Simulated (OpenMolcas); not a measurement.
# Pd⁵⁺ among point charges: CASSCF and CASPT2 levels and susceptibility

Aim: the splitting of the states of Pd⁵⁺ in the field of 5 point charges, its lowest levels with spin-orbit coupling and its magnetic susceptibility.

Program: OpenMolcas 26.06. Level of theory: state-averaged CASSCF and CASPT2, spin-orbit coupling by RASSI with atomic mean-field integrals. These are calculated values, not measurements, unless marked.

## 1. Starting point

```
Species                           : Pd⁵⁺ (palladium, Z = 46, 41 electrons)
Basis                             : ANO-RCC-VDZP [6s5p3d1f], 43 functions
Scalar Hamiltonian                : DKH2, point nucleus
Inactive shells                   : 1s 2s 2p 3s 3p 3d 4s 4p
Active space                      : 5 electrons in 5 orbitals (4d)
Some configurations of this space : 4d5
Orbitals                          : optimised for each spin and parity, averaged over all roots
```

Outer shells as boxes (Hund's rule):

4d5
```
4d [↑ ][↑ ][↑ ][↑ ][↑ ]
```

The ion sits among 5 point charges of -2 e arranged as a trigonal bipyramid (D3h), 1.94 Å from the ion, with the axial distance 1.668 Å.

Each step is its own input file, run in one work folder so that later steps find the files of earlier ones. Labels, J, g values, rates, χT and fits are worked out afterwards by a script from the matrices that RASSI stores.

## 2. GATEWAY and SEWARD: basis and integrals

a.inp

```
&GATEWAY
Coord
1

Pd 0.0 0.0 0.0
Basis=ANO-RCC-VDZP
Group=NoSym
NoMove
AngMom=0.0 0.0 0.0
AMFI
XField
5 Angstrom 0
1.940000 0.000000 0.000000 -2.000000
-0.970000 1.680089 0.000000 -2.000000
-0.970000 -1.680089 0.000000 -2.000000
0.000000 0.000000 1.668400 -2.000000
0.000000 0.000000 -1.668400 -2.000000
&SEWARD
```

Run with:

```bash
OMP_NUM_THREADS=1 MOLCAS_MEM=1689 MOLCAS_PROJECT=a pymolcas a.inp > a.log
```

The log of the run:

```text
Basis set label: PD.ANO-RCC...6S5P3D1F.

      Electronic valence basis set:
      ------------------
      Associated Effective Charge  46.000000 au
      Associated Actual Charge     46.000000 au
      Nuclear Model: Point charge

      Shell  nPrim  nBasis  Cartesian Spherical Contaminant
         s      21       6        X
         p      18       5        X
         d      13       3                 X
         f       6       1                 X
                  Relativistic Douglas-Kroll-Hess integrals:
                    - DKH order of Hamiltonian: 2
                    - DKH order of Properties : 0
                  Atomic mean-field integrals
```

## 3. CASSCF: sextets, 1 root

a.inp

```
&RASSCF
FileOrb=start.orb
Symmetry=1
Spin=6
nActEl=5 0 0
Inactive=18
Ras2=5
CIRoot=1 1 1
SDav=1
CIMx=300
Iter=120 100
PrWF=0.3
OrbListing=Nothing
MaxOrb=0
>>> COPY $Project.JobIph JOB001
```

start.orb holds the contracted functions of the basis, ordered by shell, or the orbitals of the step before.

The log of the run (excerpt; [...] marks lines left out):

```text
[...]
      Number of active orbitals                  5
[...]
      Spin quantum number                      2.5
[...]
      Active orbitals                            5
[...]
      Number of CSFs                             1
      Number of root(s) required                 1
[...]
      Convergence after  9 iterations
[...]
      Natural orbitals and occupation numbers for root  1
      sym 1:   1.000000   1.000000   1.000000   1.000000   1.000000
::    RASSCF root number  1 Total energy:  -5050.46135309
```

## 4. CASSCF: quartets, 24 roots

a.inp

```
&RASSCF
FileOrb=start.orb
Symmetry=1
Spin=4
nActEl=5 0 0
Inactive=18
Ras2=5
CIRoot=24 24 1
SDav=24
CIMx=300
Iter=120 100
PrWF=0.3
OrbListing=Nothing
MaxOrb=0
>>> COPY $Project.JobIph JOB002
```

The log of the run (excerpt; [...] marks lines left out):

```text
[...]
      Number of active orbitals                  5
[...]
      Spin quantum number                      1.5
[...]
      Active orbitals                            5
[...]
      Number of CSFs                            24
      Number of root(s) required                24
[...]
      Convergence after  7 iterations
[...]
      Natural orbitals and occupation numbers for root  1
      sym 1:   1.000000   1.000000   0.214297   1.000000   1.785703
      Natural orbitals and occupation numbers for root  2
      sym 1:   1.785703   1.000000   0.214297   1.000000   1.000000
      Natural orbitals and occupation numbers for root  3
      sym 1:   0.986150   1.013850   0.087988   1.905878   1.006134
::    RASSCF root number  1 Total energy:  -5050.34157450
::    RASSCF root number  2 Total energy:  -5050.34157450
::    RASSCF root number  3 Total energy:  -5050.34034949
[...]
::    RASSCF root number 21 Total energy:  -5050.19780518
::    RASSCF root number 22 Total energy:  -5050.19780518
::    RASSCF root number 23 Total energy:  -5050.16277819
::    RASSCF root number 24 Total energy:  -5050.16277819
```

## 5. CASSCF: doublets, 75 roots

a.inp

```
&RASSCF
FileOrb=start.orb
Symmetry=1
Spin=2
nActEl=5 0 0
Inactive=18
Ras2=5
CIRoot=75 75 1
SDav=75
CIMx=300
Iter=120 100
PrWF=0.3
OrbListing=Nothing
MaxOrb=0
>>> COPY $Project.JobIph JOB003
```

The log of the run (excerpt; [...] marks lines left out):

```text
[...]
      Number of active orbitals                  5
[...]
      Spin quantum number                      0.5
[...]
      Active orbitals                            5
[...]
      Number of CSFs                            75
      Number of root(s) required                75
[...]
      Convergence after  7 iterations
[...]
      Natural orbitals and occupation numbers for root  1
      sym 1:   0.999545   1.445601   0.108792   1.445605   1.000458
      Natural orbitals and occupation numbers for root  2
      sym 1:   1.000457   1.445605   0.108792   1.445601   0.999545
      Natural orbitals and occupation numbers for root  3
      sym 1:   0.809737   1.357494   0.256498   1.357775   1.218496
::    RASSCF root number  1 Total energy:  -5050.27605437
::    RASSCF root number  2 Total energy:  -5050.27605437
::    RASSCF root number  3 Total energy:  -5050.26711756
[...]
::    RASSCF root number 27 Total energy:  -5050.21803639
::    RASSCF root number 28 Total energy:  -5050.21696450
::    RASSCF root number 29 Total energy:  -5050.21696450
::    RASSCF root number 30 Total energy:  -5050.20793394
```

## 6. State interaction with spin-orbit coupling

a.inp

```
&RASSI
NrOfJobIphs=3 1 24 75
1
1 2 3 4 5 6 7 8 9 10 11 12 13 14 15 16 17 18 19 20 21 22 23 24
1 2 3 4 5 6 7 8 9 10 11 12 13 14 15 16 17 18 19 20 21 22 23 24 25 26 27
28 29 30 31 32 33 34 35 36 37 38 39 40 41 42 43 44 45 46 47 48 49 50 51
52 53 54 55 56 57 58 59 60 61 62 63 64 65 66 67 68 69 70 71 72 73 74 75
IphNames
JOB001
JOB002
JOB003
EJob
SpinOrbit
DIPRint=1.0
SOCoupling=1000.0
Subsets=2
Property=9
'ANGMOM' 1 'ANGMOM' 2 'ANGMOM' 3 'MLTPL  1' 1 'MLTPL  1' 2 'MLTPL  1' 3
'AMFI' 1 'AMFI' 2 'AMFI' 3
SOProperty=3
'ANGMOM' 1 'ANGMOM' 2 'ANGMOM' 3
```

Run with:

```bash
OMP_NUM_THREADS=1 MOLCAS_MEM=1689 MOLCAS_PROJECT=a pymolcas a.inp > a.log
```

The log of the run:

```text
SPIN-FREE ENERGIES:
  (Shifted by EMIN (a.u.) =      -5050.4613530936)

 SF State       Relative EMIN(au)   Rel lowest level(eV)    D:o, cm**(-1)      L_eff

     1             0.0000000000        0.0000000000              0.0000         0.0
     2             0.1197785924        3.2593415424          26288.3624         3.5
     3             0.1197785968        3.2593416610          26288.3634         3.5
     4             0.1210036040        3.2926758067          26557.2214         3.2
     5             0.1210036047        3.2926758243          26557.2215         3.2
     6             0.1427537758        3.8845281311          31330.8323         3.9
     7             0.1428214201        3.8863688269          31345.6785         3.9
     8             0.1493875448        4.0650421823          32786.7763         4.0
     9             0.1493875448        4.0650421823          32786.7763         4.0
    10             0.1511268427        4.1123708881          33168.5081         4.0
    11             0.1600428205        4.3549870041          35125.3390         2.5
    12             0.1600428215        4.3549870309          35125.3392         2.5
    13             0.1691829429        4.6037024051          37131.3640         2.8
    14             0.1691829435        4.6037024213          37131.3642         2.8
    15             0.1747959059        4.7564389105          38363.2670         1.0
    16             0.1837834574        5.0010026460          40335.8066         2.0
    26             0.1852987202        5.0422350470          40668.3683         5.7
    27             0.1852987202        5.0422350470          40668.3683         5.7
    28             0.1942355370        5.2854182198          42629.7729         5.5
    29             0.1942355392        5.2854182800          42629.7734         5.5
    30             0.1949010604        5.3035280349          42775.8384         5.4
    31             0.1949010604        5.3035280349          42775.8384         5.4
    32             0.1962733858        5.3408709118          43077.0290         5.4
    33             0.1962733858        5.3408709118          43077.0290         5.4
    34             0.1977882864        5.3820934574          43409.5113         5.3
    35             0.1978402061        5.3835062622          43420.9063         5.3
    36             0.2023340209        5.5057891945          44407.1847         5.6
    37             0.2061708523        5.6101946958          45249.2718         3.0
    38             0.2061708523        5.6101946958          45249.2718         3.0
    39             0.2126110023        5.7854401047          46662.7214         3.6
    40             0.2126110023        5.7854401047          46662.7214         3.6
    41             0.2139984084        5.8231933480          46967.2218         3.6
    42             0.2150522103        5.8518687579          47198.5046         6.0
    43             0.2150534609        5.8519027877          47198.7791         6.0
    17             0.2161588366        5.8819815945          47441.3810         1.8
    18             0.2161588373        5.8819816133          47441.3811         1.8
    44             0.2319861712        6.3126653083          50915.0794         4.6
    45             0.2320100530        6.3133151645          50920.3208         4.6
    46             0.2326887175        6.3317825681          51069.2705         5.1
    47             0.2326887175        6.3317825681          51069.2705         5.1
Eigenvalues of complex Hamiltonian:
   -----------------------------------
  (Shifted by EMIN (a.u.) =      -5050.4613530936)

 SO State       Relative EMIN(au)   Rel lowest level(eV)    D:o, cm**(-1)     J-value

     1            -0.0026974162        0.0000000000              0.0000         1.2
     2            -0.0026974162        0.0000000000              0.0000         1.2
     3            -0.0025528961        0.0039325916             31.7185         2.1
     4            -0.0025528961        0.0039325916             31.7185         2.1
     5            -0.0024755114        0.0060383369             48.7025         2.5
     6            -0.0024755114        0.0060383369             48.7025         2.5
     7             0.1092058383        3.0450426814          24559.9255         3.2
     8             0.1092058383        3.0450426814          24559.9255         3.2
     9             0.1101551053        3.0708735510          24768.2656         2.9
    10             0.1101551053        3.0708735510          24768.2656         2.9
    11             0.1129455999        3.1468067790          25380.7083         3.6
    12             0.1129455999        3.1468067790          25380.7083         3.6
    13             0.1177018583        3.2762311609          26424.5864         3.7
    14             0.1177018583        3.2762311609          26424.5864         3.7
    15             0.1191763487        3.3163540893          26748.1996         2.6
    16             0.1191763487        3.3163540893          26748.1996         2.6
    17             0.1198846963        3.3356292095          26903.6639         2.6
    18             0.1198846963        3.3356292095          26903.6639         2.6
    19             0.1226142615        3.4099044628          27502.7343         3.3
    20             0.1226142615        3.4099044628          27502.7343         3.3
    21             0.1243650440        3.4575456818          27886.9866         2.9
    22             0.1243650440        3.4575456818          27886.9866         2.9
    23             0.1373635094        3.8112519443          30739.8200         2.7
    24             0.1373635094        3.8112519443          30739.8200         2.7
    25             0.1391579328        3.8600806937          31133.6504         3.1
    26             0.1391579328        3.8600806937          31133.6504         3.1
    27             0.1396639084        3.8738489893          31244.6992         2.9
    28             0.1396639084        3.8738489893          31244.6992         2.9
    29             0.1421257687        3.9408396216          31785.0151         3.4
    30             0.1421257687        3.9408396216          31785.0151         3.4
    31             0.1458527205        4.0422551472          32602.9865         2.0
    32             0.1458527205        4.0422551472          32602.9865         2.0
    33             0.1461472112        4.0502686481          32667.6197         3.1
    34             0.1461472112        4.0502686481          32667.6197         3.1
    35             0.1471967279        4.0788274517          32897.9620         2.9
    36             0.1471967279        4.0788274517          32897.9620         2.9
    37             0.1478172434        4.0957125374          33034.1494         2.9
    38             0.1478172434        4.0957125374          33034.1494         2.9
    39             0.1478233932        4.0958798837          33035.4992         2.6
    40             0.1478233932        4.0958798837          33035.4992         2.6
    41             0.1479728581        4.0999470310          33068.3029         4.3
Weights of the five most important spin-orbit-free states for each spin-orbit state.

 SO State  Total energy (au)           Spin-free states, spin, and weights
 -------------------------------------------------------------------------------------------------------
    1        -0.002697       1 2.5  0.9820    5 1.5  0.0046    4 1.5  0.0046   11 1.5  0.0023   12 1.5  0.0023
    2        -0.002697       1 2.5  0.9820    5 1.5  0.0046    4 1.5  0.0046   11 1.5  0.0023   12 1.5  0.0023
    3        -0.002553       1 2.5  0.9842   15 1.5  0.0054    5 1.5  0.0026    4 1.5  0.0026   17 1.5  0.0013
    4        -0.002553       1 2.5  0.9842   15 1.5  0.0054    5 1.5  0.0026    4 1.5  0.0026   17 1.5  0.0013
    5        -0.002476       1 2.5  0.9855   15 1.5  0.0081    4 1.5  0.0016    5 1.5  0.0016   18 1.5  0.0010
    6        -0.002476       1 2.5  0.9855   15 1.5  0.0081    4 1.5  0.0016    5 1.5  0.0016   18 1.5  0.0010
    7         0.109206       2 1.5  0.2694    3 1.5  0.2694    4 1.5  0.1805    5 1.5  0.1805   39 0.5  0.0139
    8         0.109206       2 1.5  0.2694    3 1.5  0.2694    4 1.5  0.1805    5 1.5  0.1805   39 0.5  0.0139
    9         0.110155       2 1.5  0.4809    3 1.5  0.4809    7 1.5  0.0094    6 1.5  0.0093   44 0.5  0.0047
   10         0.110155       2 1.5  0.4809    3 1.5  0.4809    7 1.5  0.0094    6 1.5  0.0093   44 0.5  0.0047
   11         0.112946       4 1.5  0.3349    5 1.5  0.3349    3 1.5  0.1321    2 1.5  0.1321   14 1.5  0.0076
   12         0.112946       4 1.5  0.3349    5 1.5  0.3349    3 1.5  0.1321    2 1.5  0.1321   14 1.5  0.0076
```

Time for these steps: 23 s (1 thread of Arm Neoverse V2, shared host).

States without spin-orbit coupling:

| state | degeneracy | E (cm-1) | free-ion L (%) |
| --- | --- | --- | --- |
| 6A1 | 1 | 0 | S (100) |
| 4E | 2 | 26288 | G (60) |
| 4E | 2 | 26557 | G (61) |
| 4A2 | 1 | 31331 | G (94) |
| 4A1 | 1 | 31346 | G (94) |
| 4E | 2 | 32787 | G (100) |
| 4A1 | 1 | 33169 | G (100) |
| 4E | 2 | 35125 | D (48) |
| 4E | 2 | 37131 | D (64) |
| 4A2 | 1 | 38363 | P (100) |
| 4A1 | 1 | 40336 | D (100) |
| 2E | 2 | 40668 | I (73) |
| 2E | 2 | 42630 | I (75) |
| 2E | 2 | 42776 | I (54) |
| 2E | 2 | 43077 | I (71) |
| 2A1 | 1 | 43410 | I (69) |
| 2A2 | 1 | 43421 | I (69) |
| 2A1 | 1 | 44407 | I (84) |
| 2E | 2 | 45249 | D (51) |
| 2E | 2 | 46663 | D (34) |
| 2A2 | 1 | 46967 | F (73) |
| doublet | 2 | 47199 | I (100) |
| 4E | 2 | 47441 | P (47) |
| 2A2 | 1 | 50915 | G (38) |

With spin-orbit coupling:

```tsv
E (cm-1)	Degeneracy	Label	2S+1	g
0.0	2	E1/2	6	0.00 0.00 9.97
31.7	2	E3/2	6	0.00 0.00 5.99
48.7	2	E1/2	6	2.00 5.99 5.99
24560	2	E1/2	4	0.02 0.02 6.74
24768	2	E1/2	4	0.02 0.02 9.93
25381	2	E3/2	4	0.00 0.00 3.41
26425	2	E1/2	4	0.17 0.96 0.96
26748	2	E1/2	4	0.00 0.00 7.18
26904	2	E3/2	4	0.00 0.00 2.56
27503	2	E1/2	4	1.07 1.07 3.82
27887	2	E1/2	4	0.45 0.45 1.64
30740	2	E3/2	4	0.00 0.00 11.85
31134	2	E1/2	4	0.38 0.38 7.88
31245	2	E1/2	4	0.37 0.37 3.66
31785	2	E3/2	4	0.00 0.00 0.17
32603	2	E1/2	4	0.00 0.00 13.84
32668	2	E1/2	4	0.04 0.04 2.64
32898	2	E1/2	4	0.00 0.00 7.78
33034	2	E1/2	4	0.05 0.05 6.20
33035	2	E3/2	4	0.00 0.00 10.02
33068	2	E1/2	4	1.97 4.03 4.03
33136	2	E3/2	4	0.00 0.00 5.82
34283	2	E3/2	4	0.00 0.00 4.14
35300	2	E1/2	4	0.49 2.18 2.18
```

The table of states holds 24 of 66 computed; the rest, higher up, is left out. Labels of spin-orbit levels are those of the rotation subgroup (D3 for D3h). Principal g values are given for doublets only; a zero marks a field direction without first-order Zeeman splitting.

Powder χT (cm³ K/mol): 3.22 at 2 K, 3.38 at 5 K, 3.64 at 10 K, 3.98 at 20 K, 4.27 at 50 K, 4.34 at 100 K, 4.35 at 150 K, 4.35 at 200 K, 4.35 at 250 K, 4.36 at 300 K.

Orbitals of the lowest block (energies include the constant potential of the surroundings):

| shell | space | energy (hartree) | mean occupation | ⟨r²⟩ (bohr²) |
| --- | --- | --- | --- | --- |
| 1s | inactive | -899.0589 | 2.000 | 0.00133 |
| 2s | inactive | -134.4013 | 2.000 | 0.0224 |
| 2p | inactive | -120.3340 | 6.000 | 0.0177 |
| 3s | inactive | -25.5714 | 2.000 | 0.163 |
| 3p | inactive | -20.8155 | 6.000 | 0.165 |
| 3d | inactive | -13.2361 | 10.000 | 0.151 |
| 4s | inactive | -3.7400 | 2.000 | 1.02 |
| 4p | inactive | -2.2341 | 6.000 | 1.15 |
| 4d | RAS2 |  | 5.000 | 1.69 |

(Continued in part 2 of 2.)
